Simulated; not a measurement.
# CH11GeNSi2: one molecule under many settings

How do the results and run time of CH11GeNSi2 respond when the settings are drawn wide?

Method: the settings change from run to run; program: unnamed code, Gaussian basis.

## (1) The relaxed structure

The structure was relaxed beforehand with PBE0-D4 in a triple-zeta def2 set.

16 atoms, charge 0, spin multiplicity 1.

Atoms are counted from 1 here; the program's logs count them from 0.

Bond lengths: C1–Si2 1.865 Å, C1–H6 1.093 Å, C1–H7 1.093 Å, C1–H8 1.093 Å, Si2–N3 1.733 Å, Si2–H9 1.491 Å, Si2–H10 1.491 Å, N3–Si4 1.727 Å, N3–Ge5 1.851 Å, Si4–H11 1.489 Å, Si4–H12 1.488 Å, Si4–H13 1.490 Å, Ge5–H14 1.538 Å, Ge5–H15 1.538 Å, Ge5–H16 1.538 Å. Angles: Si2–C1–H6 111.1°, Si2–C1–H7 110.6°, Si2–C1–H8 110.8°, H6–C1–H7 107.8°, H6–C1–H8 108.2°, H7–C1–H8 108.3°, C1–Si2–N3 112.6°, C1–Si2–H9 110.0°, C1–Si2–H10 108.9°, N3–Si2–H9 106.4°, N3–Si2–H10 110.2°, H9–Si2–H10 108.6°, Si2–N3–Si4 120.7°, Si2–N3–Ge5 119.9°, Si4–N3–Ge5 119.4°, N3–Si4–H11 112.5°, N3–Si4–H12 111.4°, N3–Si4–H13 107.9° and more.

## (2) PBE0-DH/cc-pVTZ

Set apart from the defaults: multiplicity 3, density fitting with cc-pVTZ-jkfit.

Contents of in.yaml:

```yaml
crystal:
  periodic: [false, false, false]
  atoms:
    - {symbol: C, position_ang: [-1.759955, 0.700175, -1.425693]}
    - {symbol: Si, position_ang: [-0.471923, -0.601844, -1.075806]}
    - {symbol: N, position_ang: [0.492256, -0.229612, 0.314940]}
    - {symbol: Si, position_ang: [2.169197, 0.148390, 0.150935]}
    - {symbol: Ge, position_ang: [-0.267796, -0.272190, 2.002031]}
    - {symbol: H, position_ang: [-2.457747, 0.797069, -0.589725]}
    - {symbol: H, position_ang: [-2.339106, 0.438305, -2.315404]}
    - {symbol: H, position_ang: [-1.292606, 1.673208, -1.594231]}
    - {symbol: H, position_ang: [0.471395, -0.709558, -2.225777]}
    - {symbol: H, position_ang: [-1.150892, -1.916385, -0.894292]}
    - {symbol: H, position_ang: [2.978619, -1.024614, -0.279284]}
    - {symbol: H, position_ang: [2.386005, 1.236628, -0.841109]}
    - {symbol: H, position_ang: [2.667289, 0.601269, 1.479818]}
    - {symbol: H, position_ang: [0.507314, -1.256621, 2.893676]}
    - {symbol: H, position_ang: [-1.721282, -0.739987, 1.817765]}
    - {symbol: H, position_ang: [-0.233670, 1.133266, 2.626256]}
basis:
  gaussian: {orbitals: cc-pVTZ, fitting: {mean_field: cc-pVTZ-jkfit}}
magnetization: {spin_polarized: true, initial_magnetization: 2}
hamiltonian: {xc: {name: PBE0-DH}}
output: {forces: true}
```

The run is started by

```sh
$ dft run in.yaml --threads 4 --pin off --events-out ev --progress --plain --max-ram 11315MiB
```

What it wrote, shortened:

```text
Functional definition: PBE0-DH
  name "PBE0-DH"
  cite "Brémond & Adamo, J. Chem. Phys. 135, 024106 (2011) doi:10.1063/1.3604569"
  cite "Perdew, Burke & Ernzerhof, Phys. Rev. Lett. 77, 3865 (1996) doi:10.1103/PhysRevLett.77.3865"
[...]
937 factors; integrals over basis functions are off by at most 7.3e-1 eV
[...]
mean field -74953.86363393 eV, -2754.5036829932 hartree, gradient 7.4e-6 eV, S^2 2.009444; 0 other end points of the search recorded, 0 dependent functions left out
21 core orbitals not correlated: weight in the atoms' cores, before any rotation towards them, 1.000 or more for the frozen orbitals, at most 0.000 for the correlated occupied ones
reference -74953.86366333 eV, -2754.5036840739 hartree; 22, 20 occupied and 282, 284 virtual orbitals, 937 factors
second order -29.00306696 eV of doubles, -0.00000000 eV of singles
[...]
Total energy: -74957.48904670 eV, -2754.6369144553 hartree
Atom 0 at    -1.759955     0.700175    -1.425693 Å, force    -0.281898     0.491119     0.220446 eV/Å
Atom 1 at    -0.471923    -0.601844    -1.075806 Å, force    -0.892328    -0.773397    -2.455336 eV/Å
Atom 2 at     0.492256    -0.229612     0.314940 Å, force    -0.107687    -0.053503    -0.613154 eV/Å
Atom 3 at     2.169197     0.148390     0.150935 Å, force     2.963771     0.824564    -0.209143 eV/Å
Atom 4 at    -0.267796    -0.272190     2.002031 Å, force    -1.472840    -0.162059     3.158089 eV/Å
Atom 5 at    -2.457747     0.797069    -0.589725 Å, force     0.129586     0.019647    -0.139618 eV/Å
Atom 6 at    -2.339106     0.438305    -2.315404 Å, force     0.176218    -0.070757     0.102424 eV/Å
Atom 7 at    -1.292606     1.673208    -1.594231 Å, force    -0.080798    -0.148038     0.030036 eV/Å
Atom 8 at     0.471395    -0.709558    -2.225777 Å, force    -0.153283    -0.032304     0.100317 eV/Å
Atom 9 at    -1.150892    -1.916385    -0.894292 Å, force     0.184879     0.093510     0.257198 eV/Å
Atom 10 at     2.978619    -1.024614    -0.279284 Å, force    -0.247125    -0.057099    -0.004780 eV/Å
Atom 11 at     2.386005     1.236628    -0.841109 Å, force    -0.200490    -0.083099     0.015401 eV/Å
Atom 12 at     2.667289     0.601269     1.479818 Å, force    -0.240909    -0.096786    -0.055380 eV/Å
Atom 13 at     0.507314    -1.256621     2.893676 Å, force    -0.072024     0.146862    -0.171808 eV/Å
Atom 14 at    -1.721282    -0.739987     1.817765 Å, force     0.233880     0.074749    -0.051770 eV/Å
Atom 15 at    -0.233670     1.133266     2.626256 Å, force     0.061048    -0.173408    -0.182924 eV/Å
Dipole moment:    -0.231516     0.090731    -0.266853 e Å
```

It took 58 s on 4 threads of Arm Neoverse V2, shared host; peak memory 1.5 GiB.

Largest force 3.488 eV/Å, dipole 1.75 D, ⟨S²⟩ 2.009.

## (3) LC-wPBE/def2-TZVPD

Set apart from the defaults: charge +1, multiplicity 2.

Edit in.yaml of step 2 so:

```diff
@@ -20,5 +20,5 @@
 basis:
-  gaussian: {orbitals: cc-pVTZ, fitting: {mean_field: cc-pVTZ-jkfit}}
-magnetization: {spin_polarized: true, initial_magnetization: 2}
-hamiltonian: {xc: {name: PBE0-DH}}
-output: {forces: true}
+  gaussian: {orbitals: def2-TZVPD}
+total_charge: 1
+magnetization: {spin_polarized: true, initial_magnetization: 1}
+hamiltonian: {xc: {name: LC-wPBE}}
```

Launched as before.

What it wrote, shortened:

```text
Functional definition: LC-wPBE
  name "LC-wPBE"
  cite "Vydrov & Scuseria, J. Chem. Phys. 125, 234109 (2006) doi:10.1063/1.2409292"
  cite "Heyd & Scuseria, J. Chem. Phys. 120, 7274 (2004) doi:10.1063/1.1668634"
  cite "Ernzerhof & Perdew, J. Chem. Phys. 109, 3313 (1998) doi:10.1063/1.476928"
  cite "Perdew, Burke & Ernzerhof, Phys. Rev. Lett. 77, 3865 (1996) doi:10.1103/PhysRevLett.77.3865"
  parent pbe
[...]
1837 factors; their error is unknown
916 factors; integrals over basis functions are off by at most 8.0e-6 eV
[...]
mean field -74959.93465834 eV, -2754.7267890253 hartree, gradient 6.4e-5 eV, S^2 0.759269; 0 other end points of the search recorded, 0 dependent functions left out
reference -74959.93465835 eV, -2754.7267890256 hartree; 42, 41 occupied and 271, 272 virtual orbitals, 1837 factors
Total energy: -74959.93465835 eV, -2754.7267890256 hartree
```

Wall time 18 s (4 threads of Arm Neoverse V2, shared host); peak memory 1.4 GiB.

⟨S²⟩ 0.759.

## (4) B2PLYP/STO-3G

Options: multiplicity 3, a point charge of 1.00 e beside it.

Edit in.yaml of step 3 so:

```diff
@@ -20,5 +20,5 @@
 basis:
-  gaussian: {orbitals: def2-TZVPD}
-total_charge: 1
-magnetization: {spin_polarized: true, initial_magnetization: 1}
-hamiltonian: {xc: {name: LC-wPBE}}
+  gaussian: {orbitals: STO-3G, point_charges: [{charge: 1.00, position_ang: [6.693, 0.008, -0.421]}]}
+magnetization: {spin_polarized: true, initial_magnetization: 2}
+hamiltonian: {xc: {name: B2PLYP}}
+output: {forces: true}
```

Same command.

What it wrote, shortened:

```text
Functional definition: B2PLYP
  name "B2PLYP"
  cite "Grimme, J. Chem. Phys. 124, 034108 (2006) doi:10.1063/1.2148954"
  cite "Becke, Phys. Rev. A 38, 3098 (1988) doi:10.1103/PhysRevA.38.3098"
  cite "Lee, Yang & Parr, Phys. Rev. B 37, 785 (1988) doi:10.1103/PhysRevB.37.785"
[...]
675 factors; integrals over basis functions are off by at most 3.7e-5 eV
[...]
mean field -74084.09349721 eV, -2722.5402200205 hartree, gradient 2.2e-6 eV, S^2 2.002115; 0 other end points of the search recorded, 0 dependent functions left out
21 core orbitals not correlated: weight in the atoms' cores, before any rotation towards them, 0.999 or more for the frozen orbitals, at most 0.000 for the correlated occupied ones
reference -74084.09364596 eV, -2722.5402254866 hartree; 22, 20 occupied and 14, 16 virtual orbitals, 675 factors
second order -7.52842888 eV of doubles, -0.00000000 eV of singles
[...]
Atom 6 at    -2.339106     0.438305    -2.315404 Å, force    -0.120996     0.053242    -0.167520 eV/Å
Atom 7 at    -1.292606     1.673208    -1.594231 Å, force    -0.024218     0.196812    -0.068070 eV/Å
Atom 8 at     0.471395    -0.709558    -2.225777 Å, force    -0.960186    -0.014237     0.650633 eV/Å
Atom 9 at    -1.150892    -1.916385    -0.894292 Å, force     0.567725     0.912624    -0.236690 eV/Å
Atom 10 at     2.978619    -1.024614    -0.279284 Å, force     0.006041     0.889128     0.329055 eV/Å
Atom 11 at     2.386005     1.236628    -0.841109 Å, force     0.325054    -0.639041     0.751211 eV/Å
Atom 12 at     2.667289     0.601269     1.479818 Å, force     0.104906    -0.291390    -1.245424 eV/Å
Atom 13 at     0.507314    -1.256621     2.893676 Å, force    -1.297002     1.372721    -0.843399 eV/Å
Atom 14 at    -1.721282    -0.739987     1.817765 Å, force     1.811081     0.628588     0.772247 eV/Å
Atom 15 at    -0.233670     1.133266     2.626256 Å, force    -0.245001    -2.007120    -0.442482 eV/Å
Dipole moment:    -0.236568     0.014565    -0.125337 e Å
```

It took 4.8 s on 4 threads of Arm Neoverse V2, shared host.

Largest force 6.022 eV/Å, dipole 1.29 D, ⟨S²⟩ 2.002.

## (5) SPW92/def2-TZVP

Options: density fitting with def2-universal-jkfit.

Edit in.yaml of step 4 so:

```diff
@@ -20,5 +20,4 @@
 basis:
-  gaussian: {orbitals: STO-3G, point_charges: [{charge: 1.00, position_ang: [6.693, 0.008, -0.421]}]}
-magnetization: {spin_polarized: true, initial_magnetization: 2}
-hamiltonian: {xc: {name: B2PLYP}}
+  gaussian: {orbitals: def2-TZVP, fitting: {mean_field: def2-universal-jkfit}}
+hamiltonian: {xc: {name: SPW92}}
 output: {forces: true}
```

Launched as before.

What it wrote, shortened:

```text
Functional definition: SPW92
  name "SPW92"
  cite "Dirac, Proc. Camb. Phil. Soc. 26, 376 (1930) doi:10.1017/S0305004100016108"
  cite "Slater, Phys. Rev. 81, 385 (1951) doi:10.1103/PhysRev.81.385"
  cite "Perdew & Wang, Phys. Rev. B 45, 13244 (1992) doi:10.1103/PhysRevB.45.13244"
[...]
872 factors; integrals over basis functions are off by at most 6.0e-1 eV
[...]
mean field -74809.19274296 eV, -2749.1871258118 hartree, gradient 5.9e-5 eV, S^2 0.000000; 0 other end points of the search recorded, 0 dependent functions left out
[...]
reference -74809.19279446 eV, -2749.1871277042 hartree; 42, 42 occupied and 208, 208 virtual orbitals, 872 factors
Total energy: -74809.19279446 eV, -2749.1871277042 hartree
Atom 0 at    -1.759955     0.700175    -1.425693 Å, force     0.340310    -0.328013     0.093655 eV/Å
[...]
Atom 6 at    -2.339106     0.438305    -2.315404 Å, force    -0.149348    -0.084565    -0.238761 eV/Å
Atom 7 at    -1.292606     1.673208    -1.594231 Å, force     0.139954     0.252584    -0.043745 eV/Å
Atom 8 at     0.471395    -0.709558    -2.225777 Å, force     0.142717     0.001921    -0.109593 eV/Å
Atom 9 at    -1.150892    -1.916385    -0.894292 Å, force    -0.082456    -0.149976     0.034758 eV/Å
Atom 10 at     2.978619    -1.024614    -0.279284 Å, force     0.095028    -0.143081    -0.052998 eV/Å
Atom 11 at     2.386005     1.236628    -0.841109 Å, force     0.016495     0.129563    -0.123172 eV/Å
Atom 12 at     2.667289     0.601269     1.479818 Å, force     0.034634     0.049590     0.166098 eV/Å
Atom 13 at     0.507314    -1.256621     2.893676 Å, force     0.042000    -0.039427     0.023079 eV/Å
Atom 14 at    -1.721282    -0.739987     1.817765 Å, force    -0.054156    -0.021480    -0.046264 eV/Å
Atom 15 at    -0.233670     1.133266     2.626256 Å, force     0.012432     0.057873     0.014031 eV/Å
Dipole moment:    -0.197387     0.093021     0.083716 e Å
```

Wall time 2.3 s (4 threads of Arm Neoverse V2, shared host).

Largest force 0.482 eV/Å, dipole 1.12 D.

## (6) B2GP-PLYP/aug-cc-pVDZ

Options: atoms shaken by 0.03 Å, density fitting with def2-universal-jkfit, finite nuclei, relativity set to scalar.

Contents of in.yaml:

```yaml
crystal:
  periodic: [false, false, false]
  atoms:
    - {symbol: C, position_ang: [-1.763595, 0.670419, -1.407896]}
    - {symbol: Si, position_ang: [-0.481459, -0.606188, -1.093864]}
    - {symbol: N, position_ang: [0.507429, -0.200106, 0.336844]}
    - {symbol: Si, position_ang: [2.162195, 0.133039, 0.170244]}
    - {symbol: Ge, position_ang: [-0.228863, -0.297796, 1.944114]}
    - {symbol: H, position_ang: [-2.512677, 0.829563, -0.558446]}
    - {symbol: H, position_ang: [-2.328298, 0.425696, -2.307947]}
    - {symbol: H, position_ang: [-1.306842, 1.666607, -1.610472]}
    - {symbol: H, position_ang: [0.509970, -0.691633, -2.212613]}
    - {symbol: H, position_ang: [-1.140044, -1.963246, -0.884429]}
    - {symbol: H, position_ang: [2.952409, -0.971161, -0.286132]}
    - {symbol: H, position_ang: [2.362185, 1.180292, -0.840011]}
    - {symbol: H, position_ang: [2.725794, 0.612691, 1.430728]}
    - {symbol: H, position_ang: [0.517234, -1.280794, 2.925578]}
    - {symbol: H, position_ang: [-1.743216, -0.742669, 1.774867]}
    - {symbol: H, position_ang: [-0.218815, 1.120471, 2.643563]}
basis:
  gaussian: {orbitals: aug-cc-pVDZ, fitting: {mean_field: def2-universal-jkfit}, nuclear_model: gaussian}
hamiltonian: {xc: {name: B2GP-PLYP}, pseudopotentials: {relativity: scalar}}
```

The command is unchanged.

What it wrote, shortened:

```text
Functional definition: B2GP-PLYP
  name "B2GP-PLYP"
  cite "Karton, Tarnopolsky, Lamère, Schatz & Martin, J. Phys. Chem. A 112, 12868 (2008) doi:10.1021/jp801805p"
  cite "Becke, Phys. Rev. A 38, 3098 (1988) doi:10.1103/PhysRevA.38.3098"
  cite "Lee, Yang & Parr, Phys. Rev. B 37, 785 (1988) doi:10.1103/PhysRevB.37.785"
[...]
872 factors; integrals over basis functions are off by at most 3.6e-1 eV
[...]
mean field -75440.31839468 eV, -2772.3805657201 hartree, gradient 2.3e-6 eV, S^2 0.000000; 0 other end points of the search recorded, 0 dependent functions left out
21 core orbitals not correlated: weight in the atoms' cores, before any rotation towards them, 1.000 or more for the frozen orbitals, at most 0.000 for the correlated occupied ones
reference -75440.31861890 eV, -2772.3805739602 hartree; 21, 21 occupied and 193, 193 virtual orbitals, 872 factors
second order -21.76656226 eV of doubles, -0.00000000 eV of singles
Total energy: -75448.15458132 eV, -2772.6685402674 hartree
Relativity: scalar
```

It took 9.5 s on 4 threads of Arm Neoverse V2, shared host.

[end of part 1 of 2]
